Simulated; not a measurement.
**GaH₂+ (triplet): one geometry, many settings at distance Ga1–H2 = 1.630 Å**

Aim: run GaH₂+ (triplet) at one geometry under a spread of methods and options, and see what each costs and gives.

Program: an electronic-structure code, Gaussian basis. Level of theory: the settings change from run to run. These are calculated values, not measurements.

24 further runs of the same task are left out: 3 for a known fault of the program, 16 that didn't finish, 5 set aside as unsound or not needed.

### 1 The system

The geometry derives from a PBE0/def2-TZVP stationary point (not a proven minimum). One bond is set to the value named and the two fragments are kept rigid. No spin-orbit coupling is included. The filled d shell of Ga may be among the frozen orbitals whatever the setting's name suggests; the logs give the count.

3 atoms, charge 1, spin multiplicity 3.

Atoms are counted from 1 here; the program's logs count them from 0.

Bond lengths: Ga1–H2 1.630 Å, Ga1–H3 1.768 Å. Angles: H2–Ga1–H3 71.9°.

### 2 HF/6-31G*

in.yaml

```yaml
crystal:
  periodic: [false, false, false]
  atoms:
    - {symbol: Ga, position_ang: [0.000000, 0.001140, -0.038647]}
    - {symbol: H, position_ang: [0.000000, 0.958267, 1.280750]}
    - {symbol: H, position_ang: [0.000000, -1.037112, 1.392579]}
basis:
  gaussian: {orbitals: "6-31G*"}
total_charge: 1
magnetization: {spin_polarized: true, initial_magnetization: 2}
hamiltonian: {xc: hf}
scf: {lower_state_search: off}
output: {forces: true, orbitals: {seedname: orbitals}}
```

Command:

```bash
> dft run in.yaml --threads 1 --pin off --events-out ev --progress --plain --max-ram 2393MiB
```

Standard output:

```text
Functional definition: HF
  name "HF"
  cite "Fock, Z. Phys. 61, 126 (1930) doi:10.1007/BF01340294"
  parent pbe
  exchange = exact_x
  correlation = 0
these checks for a lower state are left out or cut short: stability, starts, cluster_reference, orbital_swaps, neighbouring_geometries, increment
375 factors; integrals over basis functions are off by at most 3.5e-4 eV
mean field evaluation 1: about -52347.0151 eV, gradient 6.1e0 eV
mean field evaluation 2: about -52347.0417 eV, gradient 6.1e0 eV
mean field evaluation 4: about -52347.5408 eV, gradient 1.5e0 eV
mean field evaluation 8: about -52347.5655 eV, gradient 1.3e-1 eV
mean field -52347.56630007 eV, -1923.7375790729 hartree, gradient 1.7e-6 eV, S^2 2.039074; 0 other end points of the search recorded, 0 dependent functions left out
the calculation of the forces begins
reference -52347.56630007 eV, -1923.7375790729 hartree; 17, 15 occupied and 22, 24 virtual orbitals, 375 factors
Total energy: -52347.56630007 eV, -1923.7375790729 hartree
Atom 0 at     0.000000     0.001140    -0.038647 Å, force    -0.000000    -0.144063    -1.195221 eV/Å
Atom 1 at     0.000000     0.958267     1.280750 Å, force    -0.000000     0.532351     0.695405 eV/Å
Atom 2 at     0.000000    -1.037112     1.392579 Å, force     0.000000    -0.388288     0.499817 eV/Å
Dipole moment:    -0.000000    -0.041163     0.143415 e Å
Checks for a lower state left out: stability, starts, cluster_reference, orbital_swaps, neighbouring_geometries, increment
```

Run time: 0.63 s. Hardware: 1 thread of Intel Xeon Platinum 8259CL at 2.50GHz, shared host.

From the report: ⟨S²⟩ of the determinant 2.039 (pure triplet: 2.00).

### 3 MRCISD+Q(6,4)/6-31G*

in.yaml

```yaml
crystal:
  periodic: [false, false, false]
  atoms:
    - {symbol: Ga, position_ang: [0.000000, 0.001140, -0.038647]}
    - {symbol: H, position_ang: [0.000000, 0.958267, 1.280750]}
    - {symbol: H, position_ang: [0.000000, -1.037112, 1.392579]}
basis:
  gaussian: {orbitals: "6-31G*"}
total_charge: 1
magnetization: {spin_polarized: false, initial_magnetization: 2}
correlation: {method: fic_mrcisd_q, electrons: valence, active_space: {window: {electrons: 6, orbitals: 4}, states: [{multiplicity: 3, weights: [1, 1, 1]}]}}
```

Launched as before.

Standard output, cut to the lines that bear on the results:

```text
Functional definition: HF
  name "HF"
  cite "Fock, Z. Phys. 61, 126 (1930) doi:10.1007/BF01340294"
  parent pbe
[...]
627 factors; integrals over basis functions are off by at most 1.6e-7 eV
[...]
mean field -52347.27052123 eV, -1923.7267094007 hartree, gradient 2.3e-6 eV, S^2 2.000000; 0 other end points of the search recorded, 0 dependent functions left out
reference -52347.27052123 eV, -1923.7267094007 hartree; 17, 15 occupied and 22, 24 virtual orbitals, 627 factors
state -52347.13484986 eV, -1923.7217235701 hartree
state -52341.40572190 eV, -1923.5111820008 hartree
state -52340.17882611 eV, -1923.4660944123 hartree
contracted CI cycle   1: correlation 0.00000000 eV, 0.0000000000 hartree, residual 3.31e1 eV
contracted CI cycle   2: correlation -5.48968853 eV, -0.2017423324 hartree, residual 4.29e0 eV
contracted CI cycle   3: correlation -5.70517425 eV, -0.2096612865 hartree, residual 1.50e0 eV
[...]
contracted CI cycle   5: correlation -6.11340671 eV, -0.2246635528 hartree, residual 2.61e-1 eV
contracted CI cycle   6: correlation -6.11410637 eV, -0.2246892648 hartree, residual 1.13e-1 eV
contracted CI cycle   7: correlation -6.11428820 eV, -0.2246959470 hartree, residual 4.93e-2 eV
contracted CI cycle   8: correlation -6.11432302 eV, -0.2246972267 hartree, residual 1.96e-2 eV
contracted CI cycle   9: correlation -6.11432824 eV, -0.2246974185 hartree, residual 6.72e-3 eV
contracted CI cycle  10: correlation -6.11432885 eV, -0.2246974409 hartree, residual 2.30e-3 eV
contracted CI cycle  11: correlation -6.11432893 eV, -0.2246974439 hartree, residual 9.96e-4 eV
contracted CI cycle  12: correlation -6.11432895 eV, -0.2246974443 hartree, residual 4.06e-4 eV
state -52340.17882611 eV, -1923.4660944123 hartree; corrected -52347.06320359 eV, -1923.7190906183 hartree
WARN: 1 active orbitals are nearly empty or full. The corrections depend on them more than the energy does, and are more stable in an active space without them
Total energy: -52349.52123062 eV, -1923.8094214455 hartree
```

Run time: 2.3 s. Hardware: 1 thread of Intel Xeon Platinum 8259CL at 2.50GHz, shared host.

From the report: 16 determinants; active occupations (of the averaged states) 2.00, 1.33, 1.33, 1.33. The report marks this result as in doubt.

### 4 BCCD(T)/x2c-TZVPPall

in.yaml

```yaml
crystal:
  periodic: [false, false, false]
  atoms:
    - {symbol: Ga, position_ang: [0.000000, 0.001140, -0.038647]}
    - {symbol: H, position_ang: [0.000000, 0.958267, 1.280750]}
    - {symbol: H, position_ang: [0.000000, -1.037112, 1.392579]}
basis:
  gaussian: {orbitals: x2c-TZVPPall, point_charges: [{charge: -1.00, position_ang: [2.605, -0.629, 0.040]}]}
total_charge: 1
magnetization: {spin_polarized: true, initial_magnetization: 2}
hamiltonian: {xc: {name: B3LYP}}
correlation: {method: bccd_t, electrons: outside_noble_gas}
scf: {lower_state_search: off}
```

The command is unchanged.

Standard output, cut to the lines that bear on the results:

```text
Functional definition: B3LYP
  name "B3LYP"
  cite "Stephens, Devlin, Chabalowski & Frisch, J. Phys. Chem. 98, 11623 (1994) doi:10.1021/j100096a001"
  cite "Becke, Phys. Rev. A 38, 3098 (1988) doi:10.1103/PhysRevA.38.3098"
  cite "Lee, Yang & Parr, Phys. Rev. B 37, 785 (1988) doi:10.1103/PhysRevB.37.785"
  cite "Vosko, Wilk & Nusair, Can. J. Phys. 58, 1200 (1980) doi:10.1139/p80-159"
[...]
470 factors; integrals over basis functions are off by at most 8.2e-4 eV
[...]
mean field -52923.55899802 eV, -1944.9049203006 hartree, gradient 2.3e-6 eV, S^2 2.009428; 0 other end points of the search recorded, 0 dependent functions left out
14 core orbitals not correlated: weight in the atoms' cores, before any rotation towards them, 0.998 or more for the frozen orbitals, at most 0.001 for the correlated occupied ones
reference -52876.42121926 eV, -1943.1726388823 hartree; 3, 1 occupied and 59, 61 virtual orbitals, 470 factors
second order -1.19601886 eV of doubles, -0.15418854 eV of singles
cycle   1  -1.57207911 eV  change   -2.2e-1 eV  update   4.5e-2
[...]
cycle  11  -1.70194590 eV  change   -1.3e-6 eV  update   2.9e-6
perturbative correction -0.03020873 eV, -0.0011101502 hartree
Total energy: -52878.15337388 eV, -1943.2362943905 hartree
Relativity: scalar
Checks for a lower state left out: stability, starts, cluster_reference, orbital_swaps, neighbouring_geometries, increment
```

Run time: 3.1 s. Hardware: 1 thread of Intel Xeon Platinum 8259CL at 2.50GHz, shared host; peak memory 0.27 GiB.

From the report: ⟨S²⟩ of the determinant 2.009 (pure triplet: 2.00); correlation -1.7322 eV; largest double amplitude 0.08.

### 5 BCCD/cc-pVTZ

in.yaml

```yaml
crystal:
  periodic: [false, false, false]
  atoms:
    - {symbol: Ga, position_ang: [0.000000, 0.001140, -0.038647]}
    - {symbol: H, position_ang: [0.000000, 0.958267, 1.280750]}
    - {symbol: H, position_ang: [0.000000, -1.037112, 1.392579]}
basis:
  gaussian: {orbitals: cc-pVTZ}
total_charge: 1
magnetization: {spin_polarized: true, initial_magnetization: 2}
hamiltonian: {xc: {name: PBE}}
correlation: {method: bccd, electrons: outside_noble_gas, diis_vectors: 4}
scf: {lower_state_search: light}
```

Same command.

Standard output, cut to the lines that bear on the results:

```text
Functional definition: PBE
  name "PBE"
  cite "Perdew, Burke & Ernzerhof, Phys. Rev. Lett. 77, 3865 (1996) doi:10.1103/PhysRevLett.77.3865"
  parent pbe
[...]
437 factors; integrals over basis functions are off by at most 9.0e-4 eV
[...]
mean field -52391.65892259 eV, -1925.3579530631 hartree, gradient 1.3e-6 eV, S^2 2.007402; 0 other end points of the search recorded, 0 dependent functions left out
14 core orbitals not correlated: weight in the atoms' cores, before any rotation towards them, 0.997 or more for the frozen orbitals, at most 0.001 for the correlated occupied ones
reference -52355.77540760 eV, -1924.0392582100 hartree; 3, 1 occupied and 54, 56 virtual orbitals, 437 factors
second order -1.21898748 eV of doubles, -0.16872585 eV of singles
cycle   1  -1.61661037 eV  change   -2.3e-1 eV  update   4.5e-2
[...]
cycle  12  -1.74528046 eV  change   -9.7e-7 eV  update   2.0e-6
Total energy: -52357.52068806 eV, -1924.1033960839 hartree
```

It took 2.8 s on 1 thread of Intel Xeon Platinum 8259CL at 2.50GHz, shared host.

From the report: ⟨S²⟩ of the determinant 2.007 (pure triplet: 2.00); correlation -1.7453 eV; largest double amplitude 0.09.

### 6 CCSDT on UHF/def2-SVPD

in.yaml

```yaml
crystal:
  periodic: [false, false, false]
  atoms:
    - {symbol: Ga, position_ang: [0.000000, 0.001140, -0.038647]}
    - {symbol: H, position_ang: [0.000000, 0.958267, 1.280750]}
    - {symbol: H, position_ang: [0.000000, -1.037112, 1.392579]}
basis:
  gaussian: {orbitals: def2-SVPD}
total_charge: 1
magnetization: {spin_polarized: true, initial_magnetization: 2}
correlation: {method: ccsdt, electrons: outside_noble_gas}
```

The command is unchanged.

Standard output, cut to the lines that bear on the results:

```text
Functional definition: HF
  name "HF"
  cite "Fock, Z. Phys. 61, 126 (1930) doi:10.1007/BF01340294"
  parent pbe
[...]
885 factors; integrals over basis functions are off by at most 1.9e-7 eV
[...]
mean field -52348.58356013 eV, -1923.7749626905 hartree, gradient 1.6e-6 eV, S^2 2.039047; 0 other end points of the search recorded, 0 dependent functions left out
14 core orbitals not correlated: weight in the atoms' cores, before any rotation towards them, 0.998 or more for the frozen orbitals, at most 0.001 for the correlated occupied ones
reference -52348.58356013 eV, -1923.7749626905 hartree; 3, 1 occupied and 37, 39 virtual orbitals, 885 factors
second order -0.93366491 eV of doubles, -0.00000000 eV of singles
cycle   1  -1.18084747 eV  change   -2.5e-1 eV  update   5.3e-2
[...]
cycle  13  -1.39789434 eV  change    2.2e-7 eV  update   3.4e-7
Total energy: -52349.98145447 eV, -1923.8263343600 hartree
```

Wall time 3.9 s (1 thread of Intel Xeon Platinum 8259CL at 2.50GHz, shared host).

From the report: ⟨S²⟩ of the determinant 2.039 (pure triplet: 2.00); correlation -1.3979 eV; T1 0.024; largest double amplitude 0.09.

### 7 CCSD(T) on ROHF/cc-pVTZ

in.yaml

```yaml
crystal:
  periodic: [false, false, false]
  atoms:
    - {symbol: Ga, position_ang: [0.000000, 0.001140, -0.038647]}
    - {symbol: H, position_ang: [0.000000, 0.958267, 1.280750]}
    - {symbol: H, position_ang: [0.000000, -1.037112, 1.392579]}
basis:
  gaussian: {orbitals: cc-pVTZ}
total_charge: 1
magnetization: {spin_polarized: false, initial_magnetization: 2}
correlation: {method: ccsd_t, electrons: outside_noble_gas}
scf: {lower_state_search: off}
```

Same command.

Standard output, cut to the lines that bear on the results:

```text
Functional definition: HF
  name "HF"
  cite "Fock, Z. Phys. 61, 126 (1930) doi:10.1007/BF01340294"
  parent pbe
[...]
437 factors; integrals over basis functions are off by at most 9.0e-4 eV
[...]
mean field -52356.10253337 eV, -1924.0512798606 hartree, gradient 2.3e-6 eV, S^2 2.000000; 0 other end points of the search recorded, 0 dependent functions left out
14 core orbitals not correlated: weight in the atoms' cores, before any rotation towards them, 0.999 or more for the frozen orbitals, at most 0.001 for the correlated occupied ones
reference -52356.10253337 eV, -1924.0512798606 hartree; 3, 1 occupied and 54, 56 virtual orbitals, 437 factors
second order -1.20774567 eV of doubles, -0.14864532 eV of singles
cycle   1  -1.60314582 eV  change   -2.4e-1 eV  update   5.2e-2
[...]
cycle  11  -1.77397564 eV  change   -1.2e-7 eV  update   2.1e-6
perturbative correction -0.03580430 eV, -0.0013157836 hartree
Total energy: -52357.91231331 eV, -1924.1177880465 hartree
Checks for a lower state left out: stability, starts, cluster_reference, orbital_swaps, neighbouring_geometries, increment
```

Run time: 1.4 s. Hardware: 1 thread of Intel Xeon Platinum 8259CL at 2.50GHz, shared host.

From the report: correlation -1.8098 eV; T1 0.047; largest double amplitude 0.08.

### 8 CASSCF(4,10)/6-31G*

in.yaml, as its differences from that of step 7:

```diff
@@ -7,6 +7,5 @@
 basis:
-  gaussian: {orbitals: cc-pVTZ}
+  gaussian: {orbitals: "6-31G*", fitting: {mean_field: def2-universal-jkfit}}
 total_charge: 1
 magnetization: {spin_polarized: false, initial_magnetization: 2}
-correlation: {method: ccsd_t, electrons: outside_noble_gas}
-scf: {lower_state_search: off}
+correlation: {active_space: {window: {electrons: 4, orbitals: 10}}}
```

The command is unchanged.

Standard output:

```text
Functional definition: HF
  name "HF"
  cite "Fock, Z. Phys. 61, 126 (1930) doi:10.1007/BF01340294"
  parent pbe
  exchange = exact_x
  correlation = 0
302 factors; integrals over basis functions are off by at most 1.2e-1 eV
mean field evaluation 1: about -52346.9657 eV, gradient 5.3e0 eV
mean field evaluation 2: about -52347.2168 eV, gradient 2.1e0 eV
mean field evaluation 4: about -52347.2497 eV, gradient 4.8e-1 eV
mean field evaluation 8: about -52347.2661 eV, gradient 7.8e-6 eV
mean field -52347.26613419 eV, -1923.7265481802 hartree, gradient 7.8e-6 eV, S^2 2.000000; 0 other end points of the search recorded, 0 dependent functions left out
reference -52347.26613419 eV, -1923.7265481802 hartree; 17, 15 occupied and 22, 24 virtual orbitals, 302 factors
state -52348.54203107 eV, -1923.7734365258 hartree
Total energy: -52348.54203107 eV, -1923.7734365258 hartree
```

It took 6.5 s on 1 thread of Intel Xeon Platinum 8259CL at 2.50GHz, shared host.

From the report: 2,025 determinants; active occupations 1.94, 1.00, 0.99, 0.02, 0.02, 0.01, 0.00, 0.00, 0.00, 0.00.

### 9 CCSDT on ROHF/STO-3G

in.yaml

```yaml
crystal:
  periodic: [false, false, false]
  atoms:
    - {symbol: Ga, position_ang: [0.000000, 0.001140, -0.038647]}
    - {symbol: H, position_ang: [0.000000, 0.958267, 1.280750]}
    - {symbol: H, position_ang: [0.000000, -1.037112, 1.392579]}
basis:
  gaussian: {orbitals: STO-3G}
total_charge: 1
magnetization: {spin_polarized: false, initial_magnetization: 2}
hamiltonian: {pseudopotentials: {relativity: scalar}}
correlation: {method: ccsdt, electrons: outside_noble_gas}
scf: {omitted_lower_state_checks: [cluster_reference]}
```

Same command.

Standard output, cut to the lines that bear on the results:

```text
Functional definition: HF
  name "HF"
  cite "Fock, Z. Phys. 61, 126 (1930) doi:10.1007/BF01340294"
  parent pbe
[...]
227 factors; integrals over basis functions are off by at most 3.7e-8 eV
[...]
mean field -52150.50131272 eV, -1916.4955743632 hartree, gradient 1.6e-6 eV, S^2 2.000000; 16 other end points of the search recorded, 0 dependent functions left out
14 core orbitals not correlated, not the lowest: weight in the atoms' cores, before any rotation towards them, 0.022 or more for the frozen orbitals, at most 0.002 for the correlated occupied ones
reference -52150.50131272 eV, -1916.4955743632 hartree; 3, 1 occupied and 3, 5 virtual orbitals, 227 factors
second order -0.36004458 eV of doubles, -0.01042779 eV of singles
cycle   1  -0.49982840 eV  change   -1.3e-1 eV  update   3.6e-2
[...]
cycle  11  -0.59050542 eV  change    2.9e-8 eV  update   2.0e-8
Total energy: -52151.09181814 eV, -1916.5172750371 hartree
Relativity: scalar
Checks for a lower state left out: cluster_reference
```

Run time: 1.7 s. Hardware: 1 thread of Intel Xeon Platinum 8259CL at 2.50GHz, shared host.

From the report: correlation -0.5905 eV; T1 0.012; largest double amplitude 0.09.

### 10 NEVPT2(6,5)/cc-pVDZ

in.yaml, as its differences from that of step 9:

```diff
@@ -7,3 +7,3 @@
 basis:
-  gaussian: {orbitals: STO-3G}
+  gaussian: {orbitals: cc-pVDZ}
 total_charge: 1
@@ -11,3 +11,2 @@
 hamiltonian: {pseudopotentials: {relativity: scalar}}
-correlation: {method: ccsdt, electrons: outside_noble_gas}
-scf: {omitted_lower_state_checks: [cluster_reference]}
+correlation: {method: sc_nevpt2, electrons: valence, active_space: {window: {electrons: 6, orbitals: 5}}}
```

The command is unchanged.

Standard output:

```text
Functional definition: HF
  name "HF"
  cite "Fock, Z. Phys. 61, 126 (1930) doi:10.1007/BF01340294"
  parent pbe
  exchange = exact_x
  correlation = 0
407 factors; integrals over basis functions are off by at most 1.3e-3 eV
mean field evaluation 1: about -52762.9504 eV, gradient 4.9e0 eV
mean field evaluation 2: about -52762.9520 eV, gradient 4.9e0 eV
mean field evaluation 4: about -52763.2686 eV, gradient 5.8e-1 eV
mean field evaluation 8: about -52763.2893 eV, gradient 6.3e-2 eV
mean field -52763.28944922 eV, -1939.0151230166 hartree, gradient 1.6e-6 eV, S^2 2.000000; 0 other end points of the search recorded, 0 dependent functions left out
reference -52763.28944922 eV, -1939.0151230166 hartree; 17, 15 occupied and 20, 22 virtual orbitals, 407 factors
state -52763.88167620 eV, -1939.0368869568 hartree
state -52763.88167620 eV, -1939.0368869568 hartree; corrected -52764.96079509 eV, -1939.0765438446 hartree
WARN: 1 active orbitals are nearly empty or full. The corrections depend on them more than the energy does, and are more stable in an active space without them
Total energy: -52764.96079509 eV, -1939.0765438446 hartree
Relativity: scalar
```

Wall time 2 s (1 thread of Intel Xeon Platinum 8259CL at 2.50GHz, shared host).

From the report: 100 determinants; active occupations 2.00, 1.97, 1.00, 1.00, 0.03. The report marks this result as in doubt.

### 11 All runs side by side

Where basis and cores are those of an earlier FCI/cc-pVTZ run (-52357.9222 eV), and the state is the same kind, the miss against it is given. † marks a result that the program doubts.

```
                                                          level         correlated  functions  energy (eV)  from FCI (meV)    time
                                                      HF/6-31G*                            39  -52347.5663                  0.63 s
                MRCISD+Q(6,4)/6-31G* (mean of several states) †            valence         39  -52349.5212                   2.3 s
BCCD(T)/x2c-TZVPPall (beside a point charge, on B3LYP orbitals)  outside noble gas         76  -52878.1534                   3.1 s
                                 BCCD/cc-pVTZ (on PBE orbitals)  outside noble gas         71  -52357.5207           401.5   2.8 s
                                         CCSDT on UHF/def2-SVPD  outside noble gas         54  -52349.9815                   3.9 s
                                        CCSD(T) on ROHF/cc-pVTZ  outside noble gas         71  -52357.9123             9.9   1.4 s
                                            CASSCF(4,10)/6-31G*                            39  -52348.5420                   6.5 s
                          CCSDT on ROHF/STO-3G (relativity set)  outside noble gas         20  -52151.0918                   1.7 s
                         NEVPT2(6,5)/cc-pVDZ (relativity set) †            valence         37  -52764.9608                     2 s
```

### 12 Outcome

| quantity | value |
| --- | --- |
| runs | 9 |
| quickest | HF/6-31G*, 0.63 s |
| slowest | CASSCF(4,10)/6-31G*, 6.5 s |

**Reading.** Total energies in different bases, with other cores or another treatment of relativity can't be set against each other. CASSCF(4,10)/6-31G* took 10 times as long as HF/6-31G*; the jobs differ in more than the method. Among the correlated runs with a miss given, it spans +10 to +402 meV. Cores frozen from Kohn-Sham orbitals shift the total energy.
